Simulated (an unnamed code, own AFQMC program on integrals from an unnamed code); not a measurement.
# WB (doublet): quantum Monte Carlo beside coupled cluster at distance W1–B2 = 1.852 Å, def2-SVP, part 2 of 2

unnamed code, Gaussian basis, and an in-house AFQMC program on its integrals; all values are calculated; def2-SVP, frozen cores. Earlier steps stand in the parts before.

## 11. Phaseless AFQMC, single-determinant trial on UHF

It reads the integrals that the CCSD(T) run on this determinant wrote.

On the command line:

```
$ afqmc ham --method phaseless --trial hf --walkers 120 --populations 1 --least-time 40 --time-step 0.005 --steps-per-block 20 --equilibration-blocks 160 --max-blocks 600 --target-error 0.00108 --factor-cut 1e-05 --start spin_pure --seed 904 --taylor-order 6
```

Output:

```text
orbitals 41  electrons 5 4  factors 339 of 463
reference energy -90.82255836 Eh
CCSD correlation -0.19971672 Eh in 21 cycles, weight of the determinant in the CISD state 0.6852
energy of the start -90.831409 Eh
 block  time / (1/Eh)  mean weight  energy / Eh
     1     0.100  1.0017  -90.862945
     2     0.200  1.0008  -90.896900
     3     0.300  1.0018  -90.923230
     4     0.400  1.0003  -90.933534
     5     0.500  1.0007  -90.946698
     6     0.600  0.9993  -90.959658
     7     0.700  1.0013  -90.979428
     8     0.800  1.0006  -90.985627
     9     0.900  1.0017  -91.002135
    10     1.000  0.9998  -91.014602
    20     2.000  1.0004  -91.026762
    39     3.900  0.9997  -91.026918
    58     5.800  1.0001  -91.044272
    77     7.700  0.9992  -91.019943
    96     9.600  1.0003  -91.086399
   115    11.500  1.0001  -91.023249
   134    13.400  1.0010  -91.032037
   153    15.300  1.0022  -91.063287
   172    17.200  0.9988  -91.028500
   191    19.100  0.9997  -91.024660
   210    21.000  0.9994  -91.027201
   229    22.900  1.0005  -91.026902
   248    24.800  1.0020  -91.046002
   267    26.700  1.0000  -91.049346
   286    28.600  1.0015  -91.002383
   305    30.500  1.0021  -91.043242
   324    32.400  1.0012  -90.998780
   343    34.300  1.0014  -91.010695
   362    36.200  0.9969  -91.011130
   381    38.100  0.9997  -91.014738
   400    40.000  0.9994  -91.016384
   419    41.900  1.0020  -91.021083
   438    43.800  1.0013  -91.029767
   457    45.700  1.0022  -91.040966
   476    47.600  1.0000  -91.036695
   495    49.500  1.0012  -91.022010
   514    51.400  1.0006  -91.028563
   533    53.300  0.9985  -91.038769
   552    55.200  1.0021  -91.052272
   571    57.100  1.0008  -91.033814
   590    59.000  0.9984  -91.041179
   609    60.900  1.0001  -91.046550
   628    62.800  0.9993  -91.016340
   647    64.700  0.9997  -91.021752
   666    66.600  1.0005  -91.038061
   685    68.500  1.0012  -91.045500
   704    70.400  0.9996  -91.008961
   723    72.300  1.0032  -90.995233
   742    74.200  1.0015  -91.022581
blocks merged  error / Eh  count
     1  0.000935  600
     2  0.001245  300
     4  0.001644  150
     8  0.002036  75
    16  0.002557  37
    32  0.002663  18
    64  0.002989  9
energy -91.028782 +/- 0.002663 Eh
```

Energy -2477.0193 ± 0.0725 eV. Caveats: constraint bias not in the error; error above the target.

## 12. CCSD(T) on ROHF

Input file in.yaml:

```yaml
crystal:
  periodic: [false, false, false]
  atoms:
    - {symbol: W, position_ang: [0.000000, 0.000000, 0.000000]}
    - {symbol: B, position_ang: [0.000000, 0.000000, 1.851934]}
basis:
  gaussian: {orbitals: def2-SVP}
magnetization: {spin_polarized: false, initial_magnetization: 1}
correlation: {method: ccsd_t, electrons: outside_noble_gas, hamiltonian_folder: ham}
```

On the command line:

```
$ dft run in.yaml --threads 1 --pin off --events-out ev --progress --plain --max-ram 1382MiB
```

Output, cut to the lines that bear on the results:

```text
Functional definition: HF
  name "HF"
  cite "Fock, Z. Phys. 61, 126 (1930) doi:10.1007/BF01340294"
  parent pbe
[...]
463 factors; integrals over basis functions are off by at most 7.9e-4 eV
[...]
mean field -2469.66036000 eV, -90.7583442343 hartree, gradient 2.4e-6 eV, S^2 0.750000; 28 other end points of the search recorded, 0 dependent functions left out
[...]
determinant -2469.66036000 eV, -90.7583442343 hartree, with singles and doubles -2476.33735875 eV, -91.0037194124 hartree
determinant -2469.11861234 eV, -90.7384353748 hartree, with singles and doubles -2475.99644431 eV, -90.9911910379 hartree
determinant -2468.71154364 eV, -90.7234758762 hartree, with singles and doubles -2475.28223834 eV, -90.9649444524 hartree
determinant -2468.50042594 eV, -90.7157174435 hartree, with singles and doubles -2474.95334051 eV, -90.9528576802 hartree
[...]
determinant -2466.70136343 eV, -90.6496031160 hartree, with singles and doubles -2473.36559482 eV, -90.8945091022 hartree
determinant -2469.66036000 eV, -90.7583442343 hartree, with singles and doubles -2476.35951165 eV, -91.0045335164 hartree
determinant -2469.11861234 eV, -90.7384353748 hartree, with singles and doubles -2476.03696939 eV, -90.9926803070 hartree
unrestricted determinant -2471.41565330 eV, -90.8228500732 hartree, S^2 2.9034
5 core orbitals not correlated: weight in the atoms' cores, before any rotation towards them, 0.998 or more for the frozen orbitals, at most 0.001 for the correlated occupied ones
reference -2469.66036000 eV, -90.7583442343 hartree; 5, 4 occupied and 36, 37 virtual orbitals, 463 factors
second order -6.46033550 eV of doubles, -0.05631207 eV of singles
cycle   1  -6.69915234 eV  change   -6.9e-7 eV  update   2.1e-6
perturbative correction -0.61096004 eV, -0.0224523675 hartree
Total energy: -2476.97047239 eV, -91.0269859094 hartree
```

Run time: 53 s. Hardware: 1 thread of Intel Xeon Platinum 8259CL at 2.50GHz (Skylake/Cascade Lake), shared host.

From the report: correlation -7.3101 eV; T1 0.053; largest double amplitude 0.20.

This run also writes the integrals to the folder ham.

## 13. CCSDT(Q) on ROHF

Changes to in.yaml since step 12:

```diff
@@ -8,2 +8,2 @@
 magnetization: {spin_polarized: false, initial_magnetization: 1}
-correlation: {method: ccsd_t, electrons: outside_noble_gas, hamiltonian_folder: ham}
+correlation: {method: ccsdt_q, electrons: outside_noble_gas}
```

Launched as before.

Output, cut to the lines that bear on the results:

```text
Functional definition: HF
  name "HF"
  cite "Fock, Z. Phys. 61, 126 (1930) doi:10.1007/BF01340294"
  parent pbe
[...]
834 factors; integrals over basis functions are off by at most 1.4e-7 eV
[...]
mean field -2469.66038280 eV, -90.7583450721 hartree, gradient 2.4e-6 eV, S^2 0.750000; 28 other end points of the search recorded, 0 dependent functions left out
[...]
determinant -2469.66038280 eV, -90.7583450721 hartree, with singles and doubles -2476.33737451 eV, -91.0037199915 hartree
determinant -2469.11863425 eV, -90.7384361798 hartree, with singles and doubles -2475.99645900 eV, -90.9911915776 hartree
determinant -2468.71156153 eV, -90.7234765335 hartree, with singles and doubles -2475.28225277 eV, -90.9649449828 hartree
determinant -2468.50044895 eV, -90.7157182892 hartree, with singles and doubles -2474.95336481 eV, -90.9528585730 hartree
[...]
determinant -2466.70138151 eV, -90.6496037803 hartree, with singles and doubles -2473.36561724 eV, -90.8945099261 hartree
determinant -2469.66038280 eV, -90.7583450721 hartree, with singles and doubles -2476.35952836 eV, -91.0045341305 hartree
determinant -2469.11863425 eV, -90.7384361798 hartree, with singles and doubles -2476.03698309 eV, -90.9926808104 hartree
[...]
unrestricted determinant -2471.41567049 eV, -90.8228507047 hartree, S^2 2.9034
5 core orbitals not correlated: weight in the atoms' cores, before any rotation towards them, 0.998 or more for the frozen orbitals, at most 0.001 for the correlated occupied ones
reference -2469.66038280 eV, -90.7583450721 hartree; 5, 4 occupied and 36, 37 virtual orbitals, 834 factors
second order -6.46036202 eV of doubles, -0.05631215 eV of singles
cycle   1  -5.98640064 eV  change    5.3e-1 eV  update   1.7e-1
[...]
cycle  31  -7.38570017 eV  change   -2.1e-7 eV  update   3.8e-7
perturbative correction -0.11966645 eV, -0.0043976610 hartree
Total energy: -2477.16574943 eV, -91.0341622083 hartree
```

Wall time 2 min (1 thread of Intel Xeon Platinum 8259CL at 2.50GHz (Skylake/Cascade Lake), shared host); peak memory 0.39 GiB.

From the report: correlation -7.5054 eV; T1 0.056; largest double amplitude 0.31.

## 14. All levels side by side

On the UHF determinant, counted from CCSDT(Q) (a yardstick, not exact):

```tsv
level	energy (eV)	from CCSDT(Q) (kJ/mol)	statistical error (kJ/mol)
HF	-2471.4077	+572.4	
MP2	-2475.8832	+140.6	
CCSD	-2476.8423	+48.0	
CCSD(T)	-2477.1752	+15.9	
CCSDT(Q)	-2477.3403	0.0	
Phaseless AFQMC, single-determinant trial, step 0.005, 120 walkers	-2477.0193	+31.0	7.0
```

The functionals' totals stand on their own zeros and serve differences with other points: PBE -2493.956 eV; r2SCAN -2494.459 eV; PBE0 -2492.537 eV; B3LYP -2494.569 eV; wB97M-V -2490.603 eV; B2PLYP -2487.482 eV.

## 15. Summary of results

The summary covers parts 1 to 2.

| quantity | value |
| --- | --- |
| CCSD(T) on UHF from CCSDT(Q) | +15.9 kJ/mol |
| Phaseless AFQMC, single-determinant trial on UHF from CCSDT(Q) | +31.0 ± 7.0 kJ/mol |

**Reading.** Error bars are statistical and leave out the constraint, the time step and what remains of the start. W carries a core potential, and spin-orbit coupling is left out.
